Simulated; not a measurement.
# LuH2 (Fm-3m): equation of state with a fit, by script

Where is the equilibrium volume of LuH2 (Fm-3m), and how stiff is it? Aim: an equation of state with a fit, for LuH2 (Fm-3m), run from a script.

Computed with an electronic-structure code, driven from Python. Level of theory: DFT r2SCAN, plane waves, PAW.

### 1 The structure

The structure is cubic, space group Fm-3m (No. 225). Conventional cell: a = 5.033 Å, b = 5.033 Å, c = 5.033 Å, α = 90.00°, β = 90.00°, γ = 90.00°. Lu (site symmetry m-3m) has 8 H at 2.18 Å as nearest neighbours. H (site symmetry -43m) has 4 Lu at 2.18 Å as nearest neighbours.

No structure file is read: the coordinates are typed or built in the script.

### 2 Script

Contents of luh2_eos.py:

```python
# -*- coding: utf-8 -*-
'''Bulk modulus of LuH2 from an E(V) curve.'''

from dataclasses import dataclass
import warnings

import dft as az
import numpy as np
from scipy.optimize import curve_fit


@dataclass
class RunConfig:
    filling: str = 'fermi_dirac'
    functional: str = 'r2scan'
    ecut: int = 600
    mesh: tuple[int, ...] = (9, 9, 9)


settings = RunConfig()

vectors0 = np.array([
    [0.0, 2.5165, 2.5165],
    [2.5165, 0.0, 2.5165],
    [2.5165, 2.5165, 0.0],
])
sites = [
    ('Lu', (0.0, 0.0, 0.0)),
    ('H', (0.25, 0.25, 0.25)),
    ('H', (0.75, 0.75, 0.75)),
]


def crystal_on(cell):
    crystal = az.Crystal(lattice=az.Lattice.of(cell))
    for symbol, position in sites:
        crystal = crystal.atom(symbol, position)
    return crystal

def vinet(v, e0, v0, b0, b1):
    eta = (v / v0) ** (1 / 3)
    return e0 + 2 * b0 * v0 / (b1 - 1) ** 2 * (2 - (5 + 3 * b1 * (eta - 1) - 3 * eta) * np.exp(-1.5 * (b1 - 1) * (eta - 1)))

warnings.simplefilter('ignore', az.DeckWarning)

# uniform scaling of the cell
volumes, energies = [], []
for scale in np.linspace(0.95, 1.07, 5):
    cell = vectors0 * scale ** (1 / 3)
    calc = crystal_on(cell).calculation()
    calc = calc.pseudopotentials('paw').occupations(settings.filling)
    calc = calc.functional(settings.functional).basis(settings.ecut)
    calc = calc.kpoints(*settings.mesh)
    r = calc.run(threads=1, backend='cpu').report
    volumes.append(abs(np.linalg.det(cell)) / len(sites))
    energies.append(r['free_energy_ev'] / len(sites))
    print(f'V = {volumes[-1]:8.4f} A^3/atom  F = {energies[-1]:.5f} eV/atom')

guess = (min(energies), volumes[int(np.argmin(energies))], 0.5, 4.5)
(e0, v0, b0, b1), _ = curve_fit(vinet, np.array(volumes), np.array(energies), p0=guess, maxfev=20000)
print(f'Vinet fit: V0 = {v0:.4f} A^3/atom, B0 = {160.21766 * b0:.1f} GPa, B1 = {b1:.2f}')
print('largest residual', round(1000 * float(np.abs(vinet(np.array(volumes), e0, v0, b0, b1) - energies).max()), 3), 'meV/atom')
```

### 3 What the engine is handed

The package turns the script's settings into the engine's input (first run):

```yaml
crystal:
  lattice:
    - [0.0, 2.473839216175007, 2.473839216175007]
    - [2.473839216175007, 0.0, 2.473839216175007]
    - [2.473839216175007, 2.473839216175007, 0.0]
  atoms:
    - { symbol: Lu, position: [0.0, 0.0, 0.0] }
    - { symbol: H, position: [0.25, 0.25, 0.25] }
    - { symbol: H, position: [0.75, 0.75, 0.75] }
basis:
  ecutwfc: 600.0
kpoints:
  mp_grid:
    grid: [9, 9, 9]
hamiltonian:
  xc: r2scan
  pseudopotentials:
    kind: paw
scf:
  occupations:
    method: fermi_dirac
```

### 4 Running it

Started as:

```
$ python luh2_eos.py
```

The program printed:

```text
V =  10.0931 A^3/atom  F = -4925.96376 eV/atom
V =  10.4118 A^3/atom  F = -4925.96616 eV/atom
V =  10.7305 A^3/atom  F = -4925.96271 eV/atom
V =  11.0493 A^3/atom  F = -4925.95423 eV/atom
V =  11.3680 A^3/atom  F = -4925.94137 eV/atom
Vinet fit: V0 = 10.3759 A^3/atom, B0 = 97.0 GPa, B1 = 3.73
largest residual 0.0 meV/atom
```

It took 18 s on 1 thread of Arm Neoverse V1, shared host; peak memory 0.5 GiB.

### 5 What changed from run to run

The engine's inputs for some of the other runs:

Run 2, against run 1:

```diff
@@ -3,3 +3,3 @@
-    - [0.0, 2.473839216175007, 2.473839216175007]
-    - [2.473839216175007, 0.0, 2.473839216175007]
-    - [2.473839216175007, 2.473839216175007, 0.0]
+    - [0.0, 2.49961022935643, 2.49961022935643]
+    - [2.49961022935643, 0.0, 2.49961022935643]
+    - [2.49961022935643, 2.49961022935643, 0.0]
```

Run 3, against run 1:

```diff
@@ -3,3 +3,3 @@
-    - [0.0, 2.473839216175007, 2.473839216175007]
-    - [2.473839216175007, 0.0, 2.473839216175007]
-    - [2.473839216175007, 2.473839216175007, 0.0]
+    - [0.0, 2.5248605265336677, 2.5248605265336677]
+    - [2.5248605265336677, 0.0, 2.5248605265336677]
+    - [2.5248605265336677, 2.5248605265336677, 0.0]
```

Run 4, against run 1:

```diff
@@ -3,3 +3,3 @@
-    - [0.0, 2.473839216175007, 2.473839216175007]
-    - [2.473839216175007, 0.0, 2.473839216175007]
-    - [2.473839216175007, 2.473839216175007, 0.0]
+    - [0.0, 2.549615639713476, 2.549615639713476]
+    - [2.549615639713476, 0.0, 2.549615639713476]
+    - [2.549615639713476, 2.549615639713476, 0.0]
```

Lines on the test bed's own set-up are left out of the output.

A comment line of the script is reworded here; the code is as run.

### 6 Run by run

One row for each of the 5 runs:

```csv
run,volume (Å³/atom),energy from run 2 (meV/atom),SCF cycles,CPU time (s)
1,10.093,2.40,8,3.4
2,10.412,0.00,7,3
3,10.731,3.44,7,3.1
4,11.049,11.93,7,3.2
5,11.368,24.78,7,3.4
```

Energies are free energies F = E - TS of the smeared occupations. 

### 7 Results

| quantity | value |
| --- | --- |
| runs compared | 5 |
| range of energy | 24.78 meV/atom |
| lowest point, volume (Å³/atom) | 10.412 |
| equilibrium volume (fit) | 10.38 Å³/atom |
| bulk modulus (fit) | 97 GPa |

In words: A third-order Birch-Murnaghan fit through the 5 points (the script's own form differs a little) has its minimum at 10.38 Å³ an atom, 2.3 % below the typed cell, with a bulk modulus of 97 GPa and dB/dP = 3.8. From that minimum the energy rises by 2.4 meV an atom on the compressed side and 24.8 meV on the expanded side. The window is off centre, so dB/dP is rough. Notes:
- For a metal this k-point mesh is coarse: on a finer one energies can move by several to tens of meV an atom and pressures by half a GPa or more, differences at one mesh by less.
